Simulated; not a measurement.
**H2I+ (singlet): PBE, BLYP, r2SCAN, B97M-V, PBE0, B3LYP, wB97M-V, B2PLYP over vertical gaps between states, def2-QZVPP**

Aim: run H2I+ (singlet) with these functionals over vertical gaps between states, and hold them against the top wave-function level at the same points.

Program: an electronic-structure code, Gaussian basis. Level of theory: def2-QZVPP, all electrons in the functionals, frozen cores in the correlation of double hybrids and RPA. These are calculated values, not measurements.

Plan: PBE, BLYP, r2SCAN, B97M-V, PBE0, B3LYP, wB97M-V, B2PLYP, at charge 1, singlet; charge 1, triplet.

4 further runs of the same task are left out: 4 set aside as unsound or not needed.

### Step 1. The system

The geometry is a PBE0/def2-TZVP stationary point (not a proven minimum). No spin-orbit coupling is included. Elements past krypton take def2 core potentials.

3 atoms, charge 1, spin multiplicity 1.

Atoms are counted from 1 here; the program's logs count them from 0.

Bond lengths: I1–H2 1.629 Å, I1–H3 1.629 Å. Angles: H2–I1–H3 91.0°.

Geometry (Å):

```
I     0.0000   -0.0179    0.0000
H     0.0000    1.1243   -1.1614
H     0.0000    1.1243    1.1614
```

No dispersion term is added; B97M-V, wB97M-V hold VV10 nonlocal correlation. B3LYP takes the VWN-RPA correlation.

The geometry shown and the zero of energy belong to the point charge 1, singlet. The yardstick, RCCSD(T), and other wave-function levels (R restricted, U unrestricted, valence and pair active spaces) come from earlier runs.

### Step 2. PBE, charge 1, singlet

The input, in.yaml:

```yaml
crystal:
  periodic: [false, false, false]
  atoms:
    - {symbol: I, position_ang: [0.000000, -0.017859, 0.000000]}
    - {symbol: H, position_ang: [0.000000, 1.124252, -1.161410]}
    - {symbol: H, position_ang: [0.000000, 1.124299, 1.161363]}
basis:
  gaussian: {orbitals: "def2-QZVPP.json"}
total_charge: 1
hamiltonian: {xc: {name: PBE}}
output: {orbitals: {seedname: orbitals}}
```

The run is started by

```sh
$ dft run in.yaml --threads 1 --pin off --events-out ev --progress --plain --max-ram 2393MiB
```

The program printed:

```text
Functional definition: PBE
  name "PBE"
  cite "Perdew, Burke & Ernzerhof, Phys. Rev. Lett. 77, 3865 (1996) doi:10.1103/PhysRevLett.77.3865"
  parent pbe
  parameter kappa = 0.804
  parameter beta = 0.06672455060314922
  exchange = pbe_x(kappa = kappa, mu = beta*pi^2/3)
  correlation = pbe_c(beta = beta)
525 factors; their error is unknown
mean field evaluation 1: about -8122.7904 eV, gradient 2.0e1 eV
mean field evaluation 2: about -8122.9222 eV, gradient 2.5e1 eV
mean field evaluation 4: about -8123.6785 eV, gradient 1.2e0 eV
mean field evaluation 8: about -8123.6760 eV, gradient 9.1e-3 eV
mean field -8123.67604344 eV, -298.5395881712 hartree, gradient 2.1e-5 eV, S^2 0.000000; 0 other end points of the search recorded, 0 dependent functions left out
reference -8123.67607674 eV, -298.5395893948 hartree; 13, 13 occupied and 129, 129 virtual orbitals, 525 factors
Total energy: -8123.67607674 eV, -298.5395893948 hartree
```

Run time: 1.2 s. Hardware: 1 thread of Arm Neoverse V2, shared host.

### Step 3. PBE, charge 1, triplet

Changes to in.yaml since step 2:

```diff
@@ -9,2 +9,3 @@
 total_charge: 1
+magnetization: {spin_polarized: true, initial_magnetization: 2}
 hamiltonian: {xc: {name: PBE}}
```

Launched as before.

The program printed:

```text
Functional definition: PBE
  name "PBE"
  cite "Perdew, Burke & Ernzerhof, Phys. Rev. Lett. 77, 3865 (1996) doi:10.1103/PhysRevLett.77.3865"
  parent pbe
  parameter kappa = 0.804
  parameter beta = 0.06672455060314922
  exchange = pbe_x(kappa = kappa, mu = beta*pi^2/3)
  correlation = pbe_c(beta = beta)
525 factors; their error is unknown
mean field evaluation 1: about -8117.8329 eV, gradient 1.3e1 eV
mean field evaluation 2: about -8118.1921 eV, gradient 1.3e1 eV
mean field evaluation 4: about -8118.7262 eV, gradient 6.3e-1 eV
mean field evaluation 8: about -8118.7217 eV, gradient 1.1e-1 eV
mean field evaluation 16: about -8118.7218 eV, gradient 5.3e-6 eV
mean field evaluation 32: about -8117.5523 eV, gradient 6.0e0 eV
mean field -8118.72175522 eV, -298.3575214372 hartree, gradient 5.8e-6 eV, S^2 2.003698; 3 other end points of the search recorded, 0 dependent functions left out
reference -8118.72179477 eV, -298.3575228906 hartree; 14, 12 occupied and 128, 130 virtual orbitals, 525 factors
Total energy: -8118.72179477 eV, -298.3575228906 hartree
```

Run time: 5.5 s. Hardware: 1 thread of Arm Neoverse V2, shared host.

From the report: ⟨S²⟩ of the determinant 2.004 (pure triplet: 2.00).

From charge 1, singlet: +4.954 eV.

### Step 4. BLYP, charge 1, singlet

Changes to in.yaml since step 3:

```diff
@@ -9,4 +9,2 @@
 total_charge: 1
-magnetization: {spin_polarized: true, initial_magnetization: 2}
-hamiltonian: {xc: {name: PBE}}
-output: {orbitals: {seedname: orbitals}}
+hamiltonian: {xc: {name: BLYP}}
```

The command is unchanged.

The program printed:

```text
Functional definition: BLYP
  name "BLYP"
  cite "Becke, Phys. Rev. A 38, 3098 (1988) doi:10.1103/PhysRevA.38.3098"
  cite "Lee, Yang & Parr, Phys. Rev. B 37, 785 (1988) doi:10.1103/PhysRevB.37.785"
  parameter beta = 0.0042
  parameter a = 0.04918
  parameter b = 0.132
  parameter c = 0.2533
  parameter d = 0.349
  exchange = b88_x(beta = beta)
  correlation = lyp_c(a = a, b = b, c = c, d = d)
525 factors; their error is unknown
mean field evaluation 1: about -8121.5992 eV, gradient 2.1e1 eV
mean field evaluation 2: about -8121.7314 eV, gradient 2.6e1 eV
mean field evaluation 4: about -8122.5902 eV, gradient 1.2e0 eV
mean field evaluation 8: about -8122.5877 eV, gradient 1.3e-2 eV
mean field -8122.58769857 eV, -298.4995922347 hartree, gradient 1.0e-5 eV, S^2 0.000000; 0 other end points of the search recorded, 0 dependent functions left out
reference -8122.58794369 eV, -298.4996012429 hartree; 13, 13 occupied and 129, 129 virtual orbitals, 525 factors
Total energy: -8122.58794369 eV, -298.4996012429 hartree
```

Run time: 1.3 s. Hardware: 1 thread of Arm Neoverse V2, shared host.

### Step 5. BLYP, charge 1, triplet

Changes to in.yaml since step 4:

```diff
@@ -9,2 +9,3 @@
 total_charge: 1
+magnetization: {spin_polarized: true, initial_magnetization: 2}
 hamiltonian: {xc: {name: BLYP}}
```

Same command.

The program printed:

```text
Functional definition: BLYP
  name "BLYP"
  cite "Becke, Phys. Rev. A 38, 3098 (1988) doi:10.1103/PhysRevA.38.3098"
  cite "Lee, Yang & Parr, Phys. Rev. B 37, 785 (1988) doi:10.1103/PhysRevB.37.785"
  parameter beta = 0.0042
  parameter a = 0.04918
  parameter b = 0.132
  parameter c = 0.2533
  parameter d = 0.349
  exchange = b88_x(beta = beta)
  correlation = lyp_c(a = a, b = b, c = c, d = d)
525 factors; their error is unknown
mean field evaluation 1: about -8116.6356 eV, gradient 1.3e1 eV
mean field evaluation 2: about -8117.0154 eV, gradient 1.3e1 eV
mean field evaluation 4: about -8117.6230 eV, gradient 6.4e-1 eV
mean field evaluation 8: about -8117.6185 eV, gradient 1.1e-1 eV
mean field evaluation 16: about -8117.6186 eV, gradient 4.8e-6 eV
mean field evaluation 32: about -8116.4715 eV, gradient 6.0e0 eV
mean field -8117.61855732 eV, -298.3169796619 hartree, gradient 4.5e-6 eV, S^2 2.003561; 3 other end points of the search recorded, 0 dependent functions left out
reference -8117.61882593 eV, -298.3169895334 hartree; 14, 12 occupied and 128, 130 virtual orbitals, 525 factors
Total energy: -8117.61882593 eV, -298.3169895334 hartree
```

Wall time 5.5 s (1 thread of Arm Neoverse V2, shared host).

From the report: ⟨S²⟩ of the determinant 2.004 (pure triplet: 2.00).

From charge 1, singlet: +4.969 eV.

### Step 6. r2SCAN, charge 1, singlet

Changes to in.yaml since step 5:

```diff
@@ -9,3 +9,2 @@
 total_charge: 1
-magnetization: {spin_polarized: true, initial_magnetization: 2}
-hamiltonian: {xc: {name: BLYP}}
+hamiltonian: {xc: {name: r2SCAN}}
```

The command is unchanged.

The program printed:

```text
Functional definition: r2SCAN
  name "r2SCAN"
  cite "Furness, Kaplan, Ning, Perdew & Sun, J. Phys. Chem. Lett. 11, 8208 (2020) doi:10.1021/acs.jpclett.0c02405"
  cite "Furness, Kaplan, Ning, Perdew & Sun, J. Phys. Chem. Lett. 11, 9248 (2020) doi:10.1021/acs.jpclett.0c03077"
  parent r2scan
  parameter k0 = 0.174
  parameter k1 = 0.065
  parameter a1 = 4.9479
  exchange = r2scan_x(k0 = k0, k1 = k1, a1 = a1)
  correlation = r2scan_c
525 factors; their error is unknown
mean field evaluation 1: about -8126.4611 eV, gradient 2.0e1 eV
mean field evaluation 2: about -8126.6375 eV, gradient 2.1e1 eV
mean field evaluation 4: about -8127.1560 eV, gradient 9.0e-1 eV
mean field evaluation 8: about -8127.1511 eV, gradient 1.3e-1 eV
mean field -8127.15110287 eV, -298.6672942497 hartree, gradient 3.7e-5 eV, S^2 0.000000; 0 other end points of the search recorded, 0 dependent functions left out
reference -8127.15111317 eV, -298.6672946282 hartree; 13, 13 occupied and 129, 129 virtual orbitals, 525 factors
Total energy: -8127.15111317 eV, -298.6672946282 hartree
```

Wall time 2.4 s (1 thread of Arm Neoverse V2, shared host).

### Step 7. r2SCAN, charge 1, triplet

Changes to in.yaml since step 6:

```diff
@@ -9,2 +9,3 @@
 total_charge: 1
+magnetization: {spin_polarized: true, initial_magnetization: 2}
 hamiltonian: {xc: {name: r2SCAN}}
```

The command is unchanged.

The program printed:

```text
Functional definition: r2SCAN
  name "r2SCAN"
  cite "Furness, Kaplan, Ning, Perdew & Sun, J. Phys. Chem. Lett. 11, 8208 (2020) doi:10.1021/acs.jpclett.0c02405"
  cite "Furness, Kaplan, Ning, Perdew & Sun, J. Phys. Chem. Lett. 11, 9248 (2020) doi:10.1021/acs.jpclett.0c03077"
  parent r2scan
  parameter k0 = 0.174
  parameter k1 = 0.065
  parameter a1 = 4.9479
  exchange = r2scan_x(k0 = k0, k1 = k1, a1 = a1)
  correlation = r2scan_c
525 factors; their error is unknown
mean field evaluation 1: about -8121.5208 eV, gradient 1.2e1 eV
mean field evaluation 2: about -8121.9101 eV, gradient 1.1e1 eV
mean field evaluation 4: about -8122.2187 eV, gradient 6.6e-1 eV
mean field evaluation 8: about -8122.2142 eV, gradient 1.8e-2 eV
mean field evaluation 16: about -8120.9089 eV, gradient 6.3e0 eV
mean field -8122.21423028 eV, -298.4858675283 hartree, gradient 3.0e-5 eV, S^2 2.010134; 3 other end points of the search recorded, 0 dependent functions left out
reference -8122.21424477 eV, -298.4858680607 hartree; 14, 12 occupied and 128, 130 virtual orbitals, 525 factors
Total energy: -8122.21424477 eV, -298.4858680607 hartree
```

Run time: 10 s. Hardware: 1 thread of Arm Neoverse V2, shared host.

From the report: ⟨S²⟩ of the determinant 2.010 (pure triplet: 2.00).

From charge 1, singlet: +4.937 eV.

### Step 8. B97M-V, charge 1, singlet

Changes to in.yaml since step 7:

```diff
@@ -9,3 +9,2 @@
 total_charge: 1
-magnetization: {spin_polarized: true, initial_magnetization: 2}
-hamiltonian: {xc: {name: r2SCAN}}
+hamiltonian: {xc: {name: B97M-V}}
```

The command is unchanged.

The program printed, cut to the lines that bear on the results:

```text
Functional definition: B97M-V
  name "B97M-V"
  cite "Mardirossian & Head-Gordon, J. Chem. Phys. 142, 074111 (2015) doi:10.1063/1.4907719"
  cite "Becke, J. Chem. Phys. 107, 8554 (1997) doi:10.1063/1.475007"
  cite "Vydrov & Van Voorhis, J. Chem. Phys. 133, 244103 (2010) doi:10.1063/1.3521275"
  # Of w^i u^j: cxij and so on, Table III.
[...]
  gx(w, u) = cx00 + cx01*u + cx02*u^2 + (cx10 + cx11*u)*w
  gss(w, u) = css00 + css02*u^2 + css10*w + (css32*w^3 + css42*w^4)*u^2
  gos(w, u) = cos00 + cos01*u + cos03*u^3 + cos10*w + cos32*w^3*u^2
[...]
      + integral(e_c_pw_mod_opposite_spin*gos(b97_w_opposite, b97_u_opposite)) + vv10(b, c)
525 factors; their error is unknown
[...]
mean field -8123.76380848 eV, -298.5428134768 hartree, gradient 6.4e-5 eV, S^2 0.000000; 0 other end points of the search recorded, 0 dependent functions left out
reference -8123.76385703 eV, -298.5428152610 hartree; 13, 13 occupied and 129, 129 virtual orbitals, 525 factors
Total energy: -8123.76385703 eV, -298.5428152610 hartree
```

Run time: 6 s. Hardware: 1 thread of Arm Neoverse V2, shared host.

### Step 9. B97M-V, charge 1, triplet

Changes to in.yaml since step 8:

```diff
@@ -9,2 +9,3 @@
 total_charge: 1
+magnetization: {spin_polarized: true, initial_magnetization: 2}
 hamiltonian: {xc: {name: B97M-V}}
```

The command is unchanged.

The program printed, cut to the lines that bear on the results:

```text
Functional definition: B97M-V
  name "B97M-V"
  cite "Mardirossian & Head-Gordon, J. Chem. Phys. 142, 074111 (2015) doi:10.1063/1.4907719"
  cite "Becke, J. Chem. Phys. 107, 8554 (1997) doi:10.1063/1.475007"
  cite "Vydrov & Van Voorhis, J. Chem. Phys. 133, 244103 (2010) doi:10.1063/1.3521275"
  # Of w^i u^j: cxij and so on, Table III.
[...]
  gx(w, u) = cx00 + cx01*u + cx02*u^2 + (cx10 + cx11*u)*w
  gss(w, u) = css00 + css02*u^2 + css10*w + (css32*w^3 + css42*w^4)*u^2
  gos(w, u) = cos00 + cos01*u + cos03*u^3 + cos10*w + cos32*w^3*u^2
[...]
      + integral(e_c_pw_mod_opposite_spin*gos(b97_w_opposite, b97_u_opposite)) + vv10(b, c)
525 factors; their error is unknown
[...]
mean field -8118.91187647 eV, -298.3645082642 hartree, gradient 5.4e-5 eV, S^2 2.006463; 0 other end points of the search recorded, 0 dependent functions left out
reference -8118.91193284 eV, -298.3645103359 hartree; 14, 12 occupied and 128, 130 virtual orbitals, 525 factors
Total energy: -8118.91193284 eV, -298.3645103359 hartree
```

It took 10 s on 1 thread of Arm Neoverse V2, shared host; peak memory 0.26 GiB.

From the report: ⟨S²⟩ of the determinant 2.006 (pure triplet: 2.00).

From charge 1, singlet: +4.852 eV.

(Part 1 of 2 ends here.)
